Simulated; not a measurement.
# SiGeHF (singlet): correlated methods under varied settings at distance Ge2–Si3 = 1.848 Å

What do other methods and options give for SiGeHF (singlet) at this geometry, and how long do they take?

Program: an electronic-structure code, Gaussian basis. Level of theory: the settings change from run to run. These are calculated values, not measurements.

50 further runs of the same task are left out: 2 for a mislabelled method, 1 for a known fault of the program, 44 that didn't finish, 3 set aside as unsound or not needed.

### 1 The geometry

The geometry derives from a PBE0/def2-TZVP stationary point (not a proven minimum). One bond is set to the value named and the two fragments are kept rigid. No spin-orbit coupling is included. The filled d shell of Ge may be among the frozen orbitals whatever the setting's name suggests; the logs give the count.

4 atoms, charge 0, spin multiplicity 1.

Atoms are counted from 1 here; the program's logs count them from 0.

Bond lengths: F1–Si3 1.604 Å, Ge2–Si3 1.848 Å, Si3–H4 1.490 Å. Angles: F1–Si3–Ge2 127.1°, F1–Si3–H4 107.5°, Ge2–Si3–H4 125.4°.

### 2 MP2 on RHF/STO-3G

File in.yaml:

```yaml
crystal:
  periodic: [false, false, false]
  atoms:
    - {symbol: F, position_ang: [0.000000, -0.628258, -2.115931]}
    - {symbol: Ge, position_ang: [0.000000, -0.015200, 0.915706]}
    - {symbol: Si, position_ang: [0.000000, 0.400468, -0.884940]}
    - {symbol: H, position_ang: [0.000000, 1.778571, -1.452071]}
basis:
  gaussian: {orbitals: STO-3G}
magnetization: {spin_polarized: false}
correlation: {method: mp2, electrons: valence}
accuracy: high
```

On the command line:

```bash
dft run in.yaml --threads 1 --pin off --events-out ev --progress --plain --max-ram 2393MiB
```

Standard output:

```text
Functional definition: HF
  name "HF"
  cite "Fock, Z. Phys. 61, 126 (1930) doi:10.1007/BF01340294"
  parent pbe
  exchange = exact_x
  correlation = 0
521 factors; integrals over basis functions are off by at most 1.7e-8 eV
mean field evaluation 1: about -66280.2833 eV, gradient 1.8e1 eV
mean field evaluation 2: about -66280.3266 eV, gradient 1.8e1 eV
mean field evaluation 4: about -66281.9262 eV, gradient 1.4e0 eV
mean field evaluation 8: about -66281.9454 eV, gradient 1.8e-2 eV
mean field -66281.94539398 eV, -2435.8165657127 hartree, gradient 3.3e-8 eV, S^2 0.000000; 0 other end points of the search recorded, 0 dependent functions left out; unrestricted orbitals would lower it
mean field evaluation 16: about -66282.0368 eV, gradient 3.1e-1 eV
15 core orbitals not correlated: weight in the atoms' cores, before any rotation towards them, 0.999 or more for the frozen orbitals, at most 0.000 for the correlated occupied ones
reference -66281.94539398 eV, -2435.8165657127 hartree; 13, 13 occupied and 5, 5 virtual orbitals, 521 factors
second order -2.26516495 eV of doubles, -0.00000000 eV of singles
Total energy: -66284.21055893 eV, -2435.8998089891 hartree
```

Run time: 0.36 s. Hardware: 1 thread of Arm Neoverse V1, shared host.

### 3 CCSDT on RHF/STO-3G

Changes to in.yaml since step 2:

```diff
@@ -10,3 +10,2 @@
 magnetization: {spin_polarized: false}
-correlation: {method: mp2, electrons: valence}
-accuracy: high
+correlation: {method: ccsdt, electrons: all}
```

Launched as before.

Standard output, shortened:

```text
Functional definition: HF
  name "HF"
  cite "Fock, Z. Phys. 61, 126 (1930) doi:10.1007/BF01340294"
  parent pbe
[...]
506 factors; integrals over basis functions are off by at most 4.4e-8 eV
[...]
mean field -66281.94539393 eV, -2435.8165657108 hartree, gradient 1.6e-6 eV, S^2 0.000000; 0 other end points of the search recorded, 0 dependent functions left out; unrestricted orbitals would lower it
reference -66281.94539393 eV, -2435.8165657108 hartree; 28, 28 occupied and 5, 5 virtual orbitals, 506 factors
second order -2.38967318 eV of doubles, -0.00000000 eV of singles
cycle   1  -2.78961062 eV  change   -4.0e-1 eV  update   9.4e-2
[...]
cycle  18  -3.25599309 eV  change   -1.3e-6 eV  update   5.8e-6
Total energy: -66285.20138702 eV, -2435.9362212498 hartree
```

Wall time 13 s (1 thread of Arm Neoverse V1, shared host); peak memory 0.39 GiB.

From the report: correlation -3.2560 eV; T1 0.008; largest double amplitude 0.17.

### 4 BCCD on RHF/def2-SVP

Changes to in.yaml since step 3:

```diff
@@ -8,4 +8,5 @@
 basis:
-  gaussian: {orbitals: STO-3G}
+  gaussian: {orbitals: def2-SVP}
 magnetization: {spin_polarized: false}
-correlation: {method: ccsdt, electrons: all}
+correlation: {method: bccd, electrons: outside_noble_gas}
+scf: {lower_state_search: light}
```

The command is unchanged.

Standard output, shortened:

```text
Functional definition: HF
  name "HF"
  cite "Fock, Z. Phys. 61, 126 (1930) doi:10.1007/BF01340294"
  parent pbe
[...]
661 factors; integrals over basis functions are off by at most 1.1e-3 eV
[...]
mean field -67042.56190347 eV, -2463.7687068718 hartree, gradient 1.7e-6 eV, S^2 0.000000; 1 other end points of the search recorded, 0 dependent functions left out; unrestricted orbitals would lower it
determinant -67042.56190347 eV, -2463.7687068718 hartree, with singles and doubles -67052.55892293 eV, -2464.1360905607 hartree
determinant -67039.98281888 eV, -2463.6739272615 hartree, with singles and doubles -67050.04679553 eV, -2464.0437715816 hartree
20 core orbitals not correlated: weight in the atoms' cores, before any rotation towards them, 0.999 or more for the frozen orbitals, at most 0.001 for the correlated occupied ones
reference -67042.56190347 eV, -2463.7687068718 hartree; 8, 8 occupied and 41, 41 virtual orbitals, 661 factors
second order -9.13181177 eV of doubles, -0.00000000 eV of singles
cycle   1  -9.97643736 eV  change    2.1e-2 eV  update   9.0e-3
[...]
cycle  10  -9.97513761 eV  change    3.3e-6 eV  update   1.2e-5
Total energy: -67052.53704107 eV, -2464.1352864174 hartree
```

It took 2.5 s on 1 thread of Arm Neoverse V1, shared host.

From the report: correlation -9.9751 eV; largest double amplitude 0.10.

### 5 MP2 on UHF/cc-pVDZ

Changes to in.yaml since step 4:

```diff
@@ -8,5 +8,5 @@
 basis:
-  gaussian: {orbitals: def2-SVP}
-magnetization: {spin_polarized: false}
-correlation: {method: bccd, electrons: outside_noble_gas}
-scf: {lower_state_search: light}
+  gaussian: {orbitals: cc-pVDZ}
+magnetization: {spin_polarized: true, initial_magnetization: 0}
+correlation: {method: mp2, electrons: outside_noble_gas}
+output: {forces: true}
```

The command is unchanged.

Standard output, shortened:

```text
Functional definition: HF
  name "HF"
  cite "Fock, Z. Phys. 61, 126 (1930) doi:10.1007/BF01340294"
  parent pbe
[...]
685 factors; integrals over basis functions are off by at most 1.1e-3 eV
[...]
mean field -67053.75099378 eV, -2464.1798983567 hartree, gradient 2.8e-6 eV, S^2 0.572901; 16 other end points of the search recorded, 0 dependent functions left out
20 core orbitals not correlated: weight in the atoms' cores, before any rotation towards them, 0.998 or more for the frozen orbitals, at most 0.001 for the correlated occupied ones
reference -67053.75099378 eV, -2464.1798983567 hartree; 8, 8 occupied and 36, 36 virtual orbitals, 685 factors
second order -8.87459133 eV of doubles, -0.00000000 eV of singles
[...]
WARN: the results are in doubt because the forces break the atoms' symmetry
Total energy: -67062.62558511 eV, -2464.5060335726 hartree
Atom 0 at     0.000000    -0.628258    -2.115931 Å, force    -0.100774    -1.251210    -1.733336 eV/Å
Atom 1 at     0.000000    -0.015200     0.915706 Å, force    -0.102305    -3.201389    14.908417 eV/Å
Atom 2 at     0.000000     0.400468    -0.884940 Å, force     0.309161     4.362744   -13.275598 eV/Å
Atom 3 at     0.000000     1.778571    -1.452071 Å, force    -0.106083     0.089855     0.100517 eV/Å
Dipole moment:     0.016574     0.160472    -0.079970 e Å
In doubt: the forces break the atoms' symmetry
```

Run time: 16 s. Hardware: 1 thread of Arm Neoverse V1, shared host.

From the report: ⟨S²⟩ of the determinant 0.573 (pure singlet: 0.00). The determinant is far from a pure spin state, so its energy mixes those of several spin states (harmless only where they are near-degenerate, as at dissociation). The program marks this result as in doubt; its last lines say why.

### 6 The runs in one table

 † marks a result that the program doubts.

```
               level         correlated  functions  energy (eV)    time
   MP2 on RHF/STO-3G            valence         33  -66284.2106  0.36 s
 CCSDT on RHF/STO-3G                all         33  -66285.2014    13 s
BCCD on RHF/def2-SVP  outside noble gas         69  -67052.5370   2.5 s
MP2 on UHF/cc-pVDZ †  outside noble gas         64  -67062.6256    16 s
```

### 7 What came out

| quantity | value |
| --- | --- |
| runs | 4 |
| quickest | MP2 on RHF/STO-3G, 0.36 s |
| slowest | MP2 on UHF/cc-pVDZ †, 16 s |

What this shows: Total energies in different bases, with other cores or another treatment of relativity can't be set against each other. MP2 on UHF/cc-pVDZ † took 43 times as long as MP2 on RHF/STO-3G; the jobs differ in more than the method.
